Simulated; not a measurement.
# In3SbTe2: relaxation and properties, part 2 of 4

The task, for In3SbTe2: relax cell and atoms, see whether it has a gap, which orbitals make up the states near it and how charge is shared and compare with the cell as listed.

DFT PBE, scalar-relativistic, plane waves, PAW. The steps go on from the part before.

### 3 Full relaxation

The input, input.yaml:

```yaml
crystal:
  lattice:
    - [4.4280963236, 0.0, 0.0]
    - [-2.2140481618, 3.8348439066, 0.0]
    - [0.0, 0.0, 10.756447]
  atoms:
    - { symbol: In, position: [0.0, 0.0, 0.5] }
    - { symbol: In, position: [0.33333333, 0.66666667, 0.156926] }
    - { symbol: In, position: [0.66666667, 0.33333333, 0.843074] }
    - { symbol: Sb, position: [0.0, 0.0, 0.0] }
    - { symbol: Te, position: [0.33333333, 0.66666667, 0.671686] }
    - { symbol: Te, position: [0.66666667, 0.33333333, 0.328314] }
basis:
  ecutwfc: 420
kpoints:
  mp_grid: { grid: [9, 9, 4] }
hamiltonian:
  xc: pbe
scf:
  occupations: { method: gaussian, width: 0.1 }
output:
  forces: true
  stress: true
  eigenvalues: true
  write_density: true
  write_potential: true
  elf: true
  volumetric_format: npy
relax:
  adjacent_minimum: "off"
  f_tol: 0.005
  max_steps: 80
  cell: { stress_tol: 0.05 }
```

Started as:

```console
> dft run input.yaml --threads 1 --pin off --max-ram 2560MiB --backend cpu --events-out ev --progress --plain --runs-dir out
```

Output:

```text
Warning: RAYON_NUM_THREADS=1 ignored (pool sized by the plan → 1); use --threads N
Engine: dft, aarch64-unknown-linux-gnu
Pseudopotentials: kind: paw
Pseudopotential: In, paw, valence charge 13, recommended cutoff 420 eV (normal), In.paw
Pseudopotential: Sb, paw, valence charge 15, recommended cutoff 420 eV (normal), Sb.paw
Pseudopotential: Te, paw, valence charge 16, recommended cutoff 420 eV (normal), Te.paw
Functional definition: PBE
  parameter kappa = 0.804
  parameter beta = 0.06672455060314922
  exchange = pbe_x(kappa = kappa, mu = beta*pi^2/3)
  correlation = pbe_c(beta = beta)
Crystal: 6 atoms, lattice volume = 182.656 Å³
Basis set: ecut = 420 eV, 3617 PW (Γ), exchange–correlation on 60×60×144 points (8 copies of the dense FFT grid, shifted against one another)
Bands: 52, of which v1, the nominal top of the filled ones, is band 43 counted from 1 (42 counted from 0)
Symmetry: 12 space group operations
Space group: P-3m1 (ITA 164), of the structure as read, at distance tolerance 5.7e-5 Å
k-points: 43 of 324
Non-local potential: In, projectors of the file, l = 0: 2, l = 1: 2, l = 2: 2, l = 3: 2
Non-local potential: Sb, projectors of the file, l = 0: 2, l = 1: 2, l = 2: 2, l = 3: 2
Non-local potential: Te, projectors of the file, l = 0: 2, l = 1: 2, l = 2: 2, l = 3: 2
PAW form: soft (Blöchl's): semilocal exchange-correlation on the pseudo side does not see the compensation charge
PAW one-centre angular grid: In, 590 points (default); XC on 64 Gauss nodes
PAW one-centre angular grid: Sb, 590 points (default); XC on 64 Gauss nodes
PAW one-centre angular grid: Te, 590 points (default); XC on 64 Gauss nodes
Initial density: superposition of atomic densities (neutral atoms: chi_scale 0, normalization atom), corrected by the library's trained network
Initial wavefunctions: pseudopotential atomic-orbital guess
Functional: x = pbe(κ = 0.804, μ = 0.2195149727645171), c = pbe(β = 0.06672455060314922)
SCF iter   1: F=—  HF=-37239.196243 eV  |F-HF|=—  |Δ(HF+E_count)|=         —  Δρ=1.37e-3  dr2=1.92e-2  ethr=1.77e-3  ⟨swp⟩=7.4  Hψ=8800  notcnv=0  defer=11
preconditioner: auto → Kerker (q_TF=auto, 2.406 Å⁻¹)  [metal: Δε(μ)=0.074 eV  Ē_g=13.132 eV  σ=0.100 eV  W_gap=0.36  n_scr=50 (ndim 8)  ℏωp=20.6 eV  f_vac=0.009  D(μ)=1.72/eV (n_scr^D=4)]
SCF iter   2: F=—  HF=-37239.189684 eV  |F-HF|=—  |Δ(HF+E_count)|=   6.56e-3  Δρ=8.94e-4  dr2=8.64e-3  ethr=2.23e-5  ⟨swp⟩=2.0  Hψ=3658  notcnv=0  defer=16
SCF iter   3: F=—  HF=-37239.189093 eV  |F-HF|=—  |Δ(HF+E_count)|=   5.90e-4  Δρ=5.86e-4  dr2=1.07e-3  ethr=1.00e-5  ⟨swp⟩=3.0  Hψ=3345  notcnv=0  defer=16
SCF iter   4: F=—  HF=-37239.188898 eV  |F-HF|=—  |Δ(HF+E_count)|=   1.95e-4  Δρ=2.98e-4  dr2=2.80e-4  ethr=1.24e-6  ⟨swp⟩=2.1  Hψ=3325  notcnv=0  defer=16
SCF iter   5: F=—  HF=-37239.188861 eV  |F-HF|=—  |Δ(HF+E_count)|=   3.76e-5  Δρ=9.58e-5  dr2=3.90e-5  ethr=3.25e-7  ⟨swp⟩=2.1  Hψ=3364  notcnv=0  defer=16
SCF iter   6: F=—  HF=-37239.188871 eV  |F-HF|=—  |Δ(HF+E_count)|=   1.01e-5  Δρ=4.38e-5  dr2=3.41e-6  ethr=4.54e-8  ⟨swp⟩=2.0  Hψ=2593  notcnv=0  defer=16
SCF iter   7: F=—  HF=-37239.188871 eV  |F-HF|=—  |Δ(HF+E_count)|=   1.33e-7  Δρ=1.10e-5  dr2=3.80e-7  ethr=3.97e-9  ⟨swp⟩=2.0  Hψ=3318  notcnv=0  defer=16
SCF iter   8: F=—  HF=-37239.188871 eV  |F-HF|=—  |Δ(HF+E_count)|=   1.66e-7  Δρ=9.34e-6  dr2=1.42e-7  ethr=1.16e-10  ⟨swp⟩=15.5  Hψ=16898  notcnv=0
SCF iter   9: F=-37239.188871 eV  HF=-37239.188871 eV  |F-HF|=5.53e-10  |Δ(HF+E_count)|=   1.37e-8  Δρ=1.39e-6  dr2=7.30e-9  ethr=1.16e-10  ⟨swp⟩=9.0  Hψ=14237  notcnv=0
SCF 1 converged in 9 iterations: F = -37239.188871 eV  dr2 = 7.30e-9
relax step   1: F+E_penalty+E_count = -37239.18887120 eV  Δ(F+E_penalty+E_count) = +0.000e0 eV  max|allowed force component| = 9.140e-2 eV/Å  Δτ_max = 0.0000 Å  P = -0.316 GPa  Ω = 182.656 Å³  (9 SCF iters, dr2 threshold 1.00e-7 eV, accepted)
Crystal: 6 atoms, lattice volume = 180.797 Å³
Basis set: ecut = 420 eV, 3569 PW (Γ), exchange–correlation on 60×60×144 points (8 copies of the dense FFT grid, shifted against one another)
Initial density: handed on by an earlier stage of this run
Initial wavefunctions: those handed on with the density
iter 1 solved again at ethr=3.80e-6 eV; its pass at ethr=3.10e-3 eV (dr2=3.27e-3 eV) is discarded
SCF iter   1: F=—  HF=-37239.192148 eV  |F-HF|=—  |Δ(HF+E_count)|=         —  Δρ=1.22e-3  dr2=3.29e-3  ethr=3.80e-6  ⟨swp⟩=1.8  Hψ=10202  notcnv=0
preconditioner: auto → Kerker (q_TF=auto, 2.411 Å⁻¹)  [metal: Δε(μ)=0.022 eV  Ē_g=13.172 eV  σ=0.100 eV  W_gap=0.13  n_scr=50 (ndim 8)  ℏωp=20.7 eV  f_vac=0.006  D(μ)=1.66/eV (n_scr^D=4)]
SCF iter   2: F=—  HF=-37239.191650 eV  |F-HF|=—  |Δ(HF+E_count)|=   4.98e-4  Δρ=5.81e-4  dr2=1.09e-3  ethr=3.80e-6  ⟨swp⟩=1.8  Hψ=2380  notcnv=0
SCF iter   3: F=—  HF=-37239.191523 eV  |F-HF|=—  |Δ(HF+E_count)|=   1.26e-4  Δρ=9.64e-5  dr2=8.28e-5  ethr=1.26e-6  ⟨swp⟩=2.2  Hψ=3176  notcnv=0
SCF iter   4: F=—  HF=-37239.191537 eV  |F-HF|=—  |Δ(HF+E_count)|=   1.36e-5  Δρ=2.88e-5  dr2=5.76e-6  ethr=9.63e-8  ⟨swp⟩=1.9  Hψ=2345  notcnv=0
SCF iter   5: F=—  HF=-37239.191537 eV  |F-HF|=—  |Δ(HF+E_count)|=   2.36e-8  Δρ=1.01e-5  dr2=1.16e-6  ethr=6.70e-9  ⟨swp⟩=2.5  Hψ=3206  notcnv=0
SCF iter   6: F=-37239.191537 eV  HF=-37239.191537 eV  |F-HF|=3.62e-8  |Δ(HF+E_count)|=   4.89e-8  Δρ=3.61e-6  dr2=8.02e-8  ethr=6.07e-10  ⟨swp⟩=12.1  Hψ=16884  notcnv=0
SCF 2 converged in 6 iterations: F = -37239.191537 eV  dr2 = 8.02e-8
relax step   2: F+E_penalty+E_count = -37239.19153659 eV  Δ(F+E_penalty+E_count) = -2.665e-3 eV  max|allowed force component| = 5.117e-2 eV/Å  Δτ_max = 0.0314 Å  P = +0.136 GPa  Ω = 180.797 Å³  energy of the carried Pulay correction = +4.051e-4 eV  (6 SCF iters, dr2 threshold 5.22e-7 eV, accepted)
Crystal: 6 atoms, lattice volume = 180.703 Å³
iter 1 solved again at ethr=4.11e-6 eV; its pass at ethr=3.10e-3 eV (dr2=3.53e-3 eV) is discarded
SCF iter   1: F=—  HF=-37239.192251 eV  |F-HF|=—  |Δ(HF+E_count)|=         —  Δρ=1.02e-3  dr2=3.46e-3  ethr=4.11e-6  ⟨swp⟩=2.0  Hψ=8797  notcnv=0
preconditioner: auto → Kerker (q_TF=auto, 2.411 Å⁻¹)  [metal: Δε(μ)=0.065 eV  Ē_g=13.179 eV  σ=0.100 eV  W_gap=0.36  n_scr=50 (ndim 8)  ℏωp=20.7 eV  f_vac=0.007  D(μ)=1.82/eV (n_scr^D=4)]
SCF iter   2: F=—  HF=-37239.191851 eV  |F-HF|=—  |Δ(HF+E_count)|=   4.00e-4  Δρ=5.50e-4  dr2=1.29e-3  ethr=4.02e-6  ⟨swp⟩=1.0  Hψ=2236  notcnv=0
SCF iter   3: F=—  HF=-37239.191744 eV  |F-HF|=—  |Δ(HF+E_count)|=   1.07e-4  Δρ=1.05e-4  dr2=1.37e-4  ethr=1.50e-6  ⟨swp⟩=1.5  Hψ=2644  notcnv=0
SCF iter   4: F=—  HF=-37239.191719 eV  |F-HF|=—  |Δ(HF+E_count)|=   2.48e-5  Δρ=4.18e-5  dr2=1.76e-5  ethr=1.60e-7  ⟨swp⟩=1.5  Hψ=2278  notcnv=0
SCF iter   5: F=—  HF=-37239.191718 eV  |F-HF|=—  |Δ(HF+E_count)|=   9.92e-7  Δρ=1.73e-5  dr2=2.22e-6  ethr=2.05e-8  ⟨swp⟩=2.4  Hψ=2969  notcnv=0
SCF iter   6: F=—  HF=-37239.191719 eV  |F-HF|=—  |Δ(HF+E_count)|=   9.59e-8  Δρ=6.26e-6  dr2=1.74e-7  ethr=2.58e-9  ⟨swp⟩=2.1  Hψ=2549  notcnv=0
SCF iter   7: F=-37239.191719 eV  HF=-37239.191719 eV  |F-HF|=1.84e-8  |Δ(HF+E_count)|=   2.04e-8  Δρ=2.70e-6  dr2=3.28e-8  ethr=1.90e-10  ⟨swp⟩=11.6  Hψ=16282  notcnv=0
SCF 3 converged in 7 iterations: F = -37239.191719 eV  dr2 = 3.28e-8
relax step   3: F+E_penalty+E_count = -37239.19171852 eV  Δ(F+E_penalty+E_count) = -1.819e-4 eV  max|allowed force component| = 4.992e-2 eV/Å  Δτ_max = 0.0370 Å  P = +0.116 GPa  Ω = 180.703 Å³  energy of the carried Pulay correction = +4.257e-4 eV  (7 SCF iters, dr2 threshold 1.64e-7 eV, accepted)
Crystal: 6 atoms, lattice volume = 181.370 Å³
Basis set: ecut = 420 eV, 3581 PW (Γ), exchange–correlation on 60×60×144 points (8 copies of the dense FFT grid, shifted against one another)
iter 1 solved again at ethr=1.99e-6 eV; its pass at ethr=3.10e-3 eV (dr2=1.71e-3 eV) is discarded
SCF iter   1: F=—  HF=-37239.193069 eV  |F-HF|=—  |Δ(HF+E_count)|=         —  Δρ=5.37e-4  dr2=1.79e-3  ethr=1.99e-6  ⟨swp⟩=2.9  Hψ=10006  notcnv=0
preconditioner: auto → Kerker (q_TF=auto, 2.409 Å⁻¹)  [metal: Δε(μ)=0.029 eV  Ē_g=13.162 eV  σ=0.100 eV  W_gap=0.16  n_scr=50 (ndim 8)  ℏωp=20.6 eV  f_vac=0.007  D(μ)=1.78/eV (n_scr^D=4)]
SCF iter   2: F=—  HF=-37239.192928 eV  |F-HF|=—  |Δ(HF+E_count)|=   1.41e-4  Δρ=3.06e-4  dr2=7.25e-4  ethr=1.99e-6  ⟨swp⟩=1.0  Hψ=2236  notcnv=0
SCF iter   3: F=—  HF=-37239.192866 eV  |F-HF|=—  |Δ(HF+E_count)|=   6.25e-5  Δρ=6.62e-5  dr2=7.14e-5  ethr=8.43e-7  ⟨swp⟩=1.2  Hψ=2247  notcnv=0
SCF iter   4: F=—  HF=-37239.192857 eV  |F-HF|=—  |Δ(HF+E_count)|=   8.88e-6  Δρ=3.28e-5  dr2=9.33e-6  ethr=8.30e-8  ⟨swp⟩=1.5  Hψ=2270  notcnv=0
SCF iter   5: F=—  HF=-37239.192856 eV  |F-HF|=—  |Δ(HF+E_count)|=   7.66e-7  Δρ=1.16e-5  dr2=9.55e-7  ethr=1.09e-8  ⟨swp⟩=2.1  Hψ=2568  notcnv=0
SCF iter   6: F=-37239.192856 eV  HF=-37239.192856 eV  |F-HF|=1.62e-8  |Δ(HF+E_count)|=   6.55e-8  Δρ=4.20e-6  dr2=7.16e-8  ethr=1.81e-10  ⟨swp⟩=12.0  Hψ=16845  notcnv=0
SCF 4 converged in 6 iterations: F = -37239.192856 eV  dr2 = 7.16e-8
relax step   4: F+E_penalty+E_count = -37239.19285628 eV  Δ(F+E_penalty+E_count) = -1.138e-3 eV  max|allowed force component| = 1.357e-3 eV/Å  Δτ_max = 0.0203 Å  P = -0.027 GPa  Ω = 181.370 Å³  energy of the carried Pulay correction = +2.794e-4 eV  (6 SCF iters, dr2 threshold 1.56e-7 eV, accepted)
Initial wavefunctions: pseudopotential atomic-orbital guess (no wavefunctions were taken with the density)
iter 1 solved again at ethr=4.32e-7 eV; its pass at ethr=3.10e-3 eV (dr2=3.72e-4 eV) is discarded
SCF iter   1: F=—  HF=-37239.192561 eV  |F-HF|=—  |Δ(HF+E_count)|=         —  Δρ=1.05e-5  dr2=9.67e-8  ethr=4.32e-7  ⟨swp⟩=3.0  Hψ=14514  notcnv=0
eigensolver tolerance schedule: the retry pair's looser diagonalisation over-reported the residual by 3839.67 of it (diagonalisation noise at 1.15 of the residual, at the tolerance the schedule requests for it); recorded, not acted on — ethr = c·dr2/N_el stays at c = 1.0e-1
preconditioner: auto → Kerker (q_TF=auto, 2.409 Å⁻¹)  [metal: Δε(μ)=0.032 eV  Ē_g=13.163 eV  σ=0.100 eV  W_gap=0.18  n_scr=50 (ndim 8)  ℏωp=20.6 eV  f_vac=0.007  D(μ)=1.76/eV (n_scr^D=4)]
SCF iter   2: F=—  HF=-37239.192560 eV  |F-HF|=—  |Δ(HF+E_count)|=   1.83e-6  Δρ=6.08e-6  dr2=5.31e-8  ethr=1.12e-10  ⟨swp⟩=3.1  Hψ=5437  notcnv=0
SCF iter   3: F=—  HF=-37239.192560 eV  |F-HF|=—  |Δ(HF+E_count)|=   2.16e-8  Δρ=1.80e-6  dr2=1.99e-8  ethr=6.17e-11  ⟨swp⟩=2.1  Hψ=3648  notcnv=0
SCF iter   4: F=—  HF=-37239.192560 eV  |F-HF|=—  |Δ(HF+E_count)|=  1.02e-10  Δρ=8.79e-7  dr2=9.05e-9  ethr=2.32e-11  ⟨swp⟩=1.1  Hψ=2242  notcnv=0
SCF iter   5: F=—  HF=-37239.192560 eV  |F-HF|=—  |Δ(HF+E_count)|=  7.13e-10  Δρ=3.81e-7  dr2=1.14e-9  ethr=1.05e-11  ⟨swp⟩=2.0  Hψ=2604  notcnv=0
SCF iter   6: F=—  HF=-37239.192560 eV  |F-HF|=—  |Δ(HF+E_count)|=  6.55e-11  Δρ=1.13e-7  dr2=6.11e-11  ethr=1.33e-12  ⟨swp⟩=2.0  Hψ=2651  notcnv=0
SCF iter   7: F=-37239.192560 eV  HF=-37239.192560 eV  |F-HF|=1.46e-11  |Δ(HF+E_count)|=  7.28e-12  Δρ=2.96e-8  dr2=4.29e-12  ethr=1.00e-12  ⟨swp⟩=8.0  Hψ=10779  notcnv=0
SCF 5 converged in 7 iterations: F = -37239.192560 eV  dr2 = 4.29e-12
relax step   5: F+E_penalty+E_count = -37239.19255954 eV  Δ(F+E_penalty+E_count) = +2.967e-4 eV  max|allowed force component| = 1.348e-3 eV/Å  Δτ_max = 0.0000 Å  P = -0.027 GPa  Ω = 181.370 Å³  stress off target by 3.42e-2 GPa  SCF on the basis re-selected at this cell (its energy is not comparable with the rows above)  (7 SCF iters)
basis re-selected at this cell: Δ(F+E_penalty+E_count) = +2.967e-4 eV, ΔP = +0.000 GPa vs the last step (what re-selecting the basis moved, of the pressure what is left beyond the Pulay correction that the steps carried, after the strain that the cell walked since its last selection, with what the two solves' SCF thresholds leave and, on support functions, any second-order correction that the steps lacked; it is no measure of the basis error at this ecutwfc). This SCF's stress stands 3.42e-2 GPa from its target on what of the cell is left free (relax.cell.stress_tol is 5.00e-2 GPa) and its largest allowed force component is 1.35e-3 eV/Å (relax.f_tol is 5.00e-3 eV/Å): within both
SCF converged after 7 iterations
Free energy (F): -37239.192560 eV
Harris-Foulkes:  -37239.192560 eV  (|F-HF|=1.46e-11)
Internal energy: -37239.183753 eV  (E = F + TS)
E sigma→0 (E₀):  -37239.188156 eV
Entropy (-TS):   -0.008806 eV (-1.468 meV/atom)
Fermi energy:    9.050871 eV
--- Per-component energies (eV) ---
  E_band       = -799.222513
  E_kinetic    = 1291.402524
  E_local      = -7536.733567  (includes V_loc(G=0)·N_el)
  E_nonlocal   = 842.634936
  E_hartree    = 3682.219925
  E_xc         = -1032.529731
  E_vxc        = -601.554242  (∫ρ·V_xc dr)
  E_paw        = -26361.561967  (= ΣΔE_a)
  E_vpaw       = -2159.411744  (= ΣTr[D̂ρ^β])
  E_aug_tail   = -0.000312  (compensation charges beyond the density's cutoff)
  E_ewald      = -8124.615561
  E_smearing   = -0.008806  (= −TS)
  E_closure    = -0.000000  (closes the sum)
  Σ components = -37239.192560   (vs F -37239.192560, Δ=0.00e0)
--- Forces (eV/Å), atoms counted from 1 ---
  atom   1  In     0.00000000     0.00000000     0.00000000
  atom   2  In    -0.00000000     0.00000000     0.00134791
  atom   3  In     0.00000000     0.00000000    -0.00134791
  atom   4  Sb    -0.00000000     0.00000000     0.00000000
  atom   5  Te     0.00000000    -0.00000000     0.00027744
  atom   6  Te    -0.00000000     0.00000000    -0.00027744
  max |Σ_I F_I| component: 1.94e-28 eV/Å
--- Stress (GPa, compression-positive) ---
       -0.023273      -0.000000       0.000000
       -0.000000      -0.023273      -0.000000
        0.000000      -0.000000      -0.034233
  P = ⅓ Tr σ = -0.0269 GPa (-0.269 kbar)
--- Band table (eV; the first three rows and the last of 43) ---
  k-point 0: bands = ["-27.6963", "-27.6963", "-27.6963", "-27.6963", "-27.6939", "-27.6939", "-27.6934", "-27.6934", "-27.6927", "-27.6925", "-19.4752", "-19.4752", "-19.4624", "-19.4624", "-19.4614", "-5.4950", "-5.4950", "-5.4922", "-5.4922", "-5.4704", "-5.4704", "-5.4639", "-5.4563", "-5.4540", "-5.4540", "-5.4508", "-5.4402", "-5.4402", "-5.4243", "-5.4243", "-2.8843", "-2.3195", "-1.0417", "3.5152", "3.5542", "7.3617", "7.7780", "7.7780", "7.8777", "7.8777", "8.1035", "8.9117", "8.9117", "10.3801", "10.4910", "11.7449", "11.7449", "11.8235", "11.9594", "11.9594", "12.1702", "14.5496"]
  k-point 1: bands = ["-27.6963", "-27.6963", "-27.6962", "-27.6962", "-27.6939", "-27.6939", "-27.6934", "-27.6934", "-27.6927", "-27.6925", "-19.4752", "-19.4752", "-19.4624", "-19.4624", "-19.4614", "-5.4988", "-5.4988", "-5.4874", "-5.4874", "-5.4707", "-5.4707", "-5.4639", "-5.4564", "-5.4540", "-5.4540", "-5.4508", "-5.4419", "-5.4419", "-5.4234", "-5.4234", "-2.8550", "-2.3843", "-0.9749", "2.8738", "4.4403", "6.5864", "7.7714", "7.7714", "7.8844", "7.8844", "8.7835", "8.9194", "8.9194", "10.1289", "10.5840", "11.4078", "11.4078", "11.6302", "12.5050", "12.5050", "12.5609", "14.0531"]
  k-point 2: bands = ["-27.6963", "-27.6963", "-27.6962", "-27.6962", "-27.6939", "-27.6939", "-27.6934", "-27.6934", "-27.6927", "-27.6925", "-19.4752", "-19.4752", "-19.4624", "-19.4624", "-19.4614", "-5.5006", "-5.5006", "-5.4842", "-5.4842", "-5.4713", "-5.4713", "-5.4639", "-5.4564", "-5.4539", "-5.4539", "-5.4507", "-5.4435", "-5.4435", "-5.4226", "-5.4226", "-2.8178", "-2.4538", "-0.9097", "2.6214", "5.3279", "5.6646", "7.7655", "7.7655", "7.8904", "7.8904", "8.9273", "8.9273", "9.4513", "9.6956", "10.6269", "11.2561", "11.2561", "11.5298", "13.0999", "13.1276", "13.1276", "13.4189"]
  k-point 42: bands = ["-27.6960", "-27.6959", "-27.6959", "-27.6958", "-27.6938", "-27.6936", "-27.6936", "-27.6934", "-27.6920", "-27.6920", "-19.4745", "-19.4745", "-19.4617", "-19.4617", "-19.4593", "-5.5576", "-5.5576", "-5.5512", "-5.4872", "-5.4872", "-5.4768", "-5.4510", "-5.4510", "-5.4480", "-5.4409", "-5.4409", "-5.4358", "-5.4188", "-5.4174", "-5.4174", "-1.6284", "-1.6284", "0.4389", "3.3544", "3.3679", "3.3679", "5.6817", "5.8138", "5.8138", "6.0612", "6.0612", "6.5997", "9.8757", "9.8973", "9.8973", "11.6179", "11.6179", "11.9411", "14.4171", "14.5533", "14.5533", "15.1749"]
--- Relaxed structure (4 steps of the walk, 4 accepted, 1 SCFs on fresh bases) ---
  F+E_penalty+E_count = -37239.19255954 eV   max|allowed force component| = 1.348e-3 eV/Å   (the final SCF, on the basis selected at the relaxed cell)
  cell:  # Å, volume = 181.3703 Å³
    - [4.420342085718366, 0.0, 0.0]
    - [-2.210171042859183, 3.828128539649595, -9.719346747618752e-33]
    - [0.0, -2.726203222636533e-32, 10.718247567529284]
  atoms:
    - { symbol: In, position: [3.80025175878437e-35, 1.0462887534690322e-35, 0.5000000000000001] }
    - { symbol: In, position: [0.3333333333333333, 0.6666666666666666, 0.1550972648674437] }
    - { symbol: In, position: [0.6666666666666666, 0.3333333333333333, 0.8449027351325563] }
    - { symbol: Sb, position: [-1.880222651809588e-35, 1.464804254856609e-35, 1.0751527128966205e-19] }
    - { symbol: Te, position: [0.3333333333333333, 0.6666666666666666, 0.670469501872929] }
    - { symbol: Te, position: [0.6666666666666666, 0.3333333333333333, 0.329530498127071] }
```

It took 2 min on 1 thread of Arm Neoverse V2, shared host; peak memory 0.63 GiB.

Relaxation path:

| step | energy from step 1 (eV/cell) | largest force component (eV/Å) | pressure (GPa) | volume (Å³) |
| --- | --- | --- | --- | --- |
| 1 | 0.0000 | 0.0914 | -0.32 | 182.66 |
| 2 | -0.0027 | 0.0512 | 0.14 | 180.80 |
| 3 | -0.0028 | 0.0499 | 0.12 | 180.70 |
| 4 | -0.0040 | 0.0014 | -0.03 | 181.37 |
| 5 | -0.0037 | 0.0013 | -0.03 | 181.37 |

Step 1 is the start. Step 5 repeats the geometry before it on a plane-wave basis chosen anew for that cell, so its energy need not be comparable with the rows above.

|  | before | after | change |
| --- | --- | --- | --- |
| a (Å) | 4.428 | 4.420 | -0.2 % |
| b (Å) | 4.428 | 4.420 | -0.2 % |
| c (Å) | 10.756 | 10.718 | -0.4 % |
| volume (Å³/atom) | 30.44 | 30.23 | -0.7 % |
| shortest distance (Å) | 3.064 | 3.046 | -0.6 % |
| space group (0.01 Å) | P-3m1 | P-3m1 | same |

The run keeps the 12 symmetry operations of the start, so it could not have lowered the symmetry.

Density in a lattice plane of the grid's cell (edges 4.42 and 10.72 Å, at 0.000 of the third edge), which holds In and Sb.

Ten even steps from '0' (0.02 e/Å³) to '9' (23.12 e/Å³):
```
2000000000
0000000000
0000000000
0000000000
0000000000
0000000000
0000000000
0000000000
1000000000
5200000002
1000000000
0000000000
0000000000
0000000000
0000000000
0000000000
0000000000
0000000000
2000000000
9300000003
```
Columns run along the first of these edges and rows up along the second, over one cell in 10 and 20 even steps from the bottom left corner. Atoms in the plane (fractional): In at (0.00, 0.50), Sb at (1.00, 0.00).

ELF in the same plane.

Ten even steps from ' ' (0.00) to '@' (0.66):
```
..--**##==::==##**--
****%%++------++%%**
**++==----------==++
    ..::------::..  
    ..==**##**==..  
    ::##@@@@@@##::  
::::--##@@@@@@##--::
------++##%%##++----
..------------------
    ==--......--==  
..------------------
------++##%%##++----
::::--##@@@@@@##--::
    ::##@@@@@@##::  
    ..==**##**==..  
    ..::------::..  
**++==----------==++
****%%++------++%%**
..--**##==::==##**--
    ++##--..--##++  
```
Columns run along the first of these edges and rows up along the second, over one cell in 10 and 20 even steps from the bottom left corner. Atoms in the plane (fractional): In at (0.00, 0.50), Sb at (1.00, 0.00).

Both are smooth fields of the valence electrons: close to the nuclei they are not physical.

Maxima of ELF outside the ion cores: 0.67 on the Te–In line, 1.3 Å from Te; 0.62 beside Te, off the lines to its neighbours, 1.4 Å from Te; 0.59 on the Sb–In line, 1.4 Å from Sb.

(Part 2 of 4 ends here.)
